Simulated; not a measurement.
Crystal: MoPd.

```
Pd Mo
1.0
     2.79390    0.00000    0.00000
    -1.39695    2.41958    0.00000
     0.00000    0.00000    4.56637
Pd Mo
1 1
Direct
  0.33333 0.66667 0.00000
  0.66667 0.33333 0.50000
```

The cell comes from a database or a generator and needn't be the stable form of this composition.

```yaml
Program: an electronic-structure code
Task: single point
Functional: PBEsol
Potentials_or_basis: built-in PAW
Cutoff: "420 eV (not typed: the program's choice for these potentials)"
k_mesh: 11 × 11 × 6
Occupations: fermi-dirac, width 0.05 eV
Spin: no spin polarisation
```

On this cell: pressure -10.5 GPa; largest force under 0.003 eV/Å; band gap on the k mesh none (metal or under the smearing width).

The same run follows on a disturbed copy (atoms moved at random, drawn with an rms of 0.05 Å):

```
CELL_PARAMETERS angstrom
2.79390 0.00000 0.00000
-1.39695 2.41958 0.00000
0.00000 0.00000 4.56637
ATOMIC_POSITIONS crystal
Pd 0.32449 0.66443 0.99320
Mo 0.66193 0.32931 0.50267
```

Question: What does the disturbed cell give?

Answer: The energy (extrapolated to zero smearing) moves by +3.5 meV/atom; pressure -10.3 GPa; largest force 0.315 eV/Å; band gap on the k mesh none (metal or under the smearing width).

Forces in eV/Å, atoms in the order of the input:
```
Pd   0.050 -0.016  0.311
Mo  -0.050  0.016 -0.311
```

Stress tensor (GPa, compression positive):
```
-10.40   0.19   0.05
  0.19 -10.28  -0.02
  0.05  -0.02 -10.10
```

Caveats: the PAW data sets come from PBE, with cores solved anew for the run's functional, which leaves a small shift of forces and pressure.

Cost: of two timed runs behind this (PBEsol single point; inputs of 2 atoms), the shorter took 2 s of wall time and the longer 14 s, on one thread of Intel Xeon at 2.3 GHz. Launch command: `dft run input.yaml --threads 1 --pin off --max-ram 3584MiB --backend cpu --events-out ev --progress --plain --runs-dir out`. The hosts were shared, so the times are rough. The program was a development build.
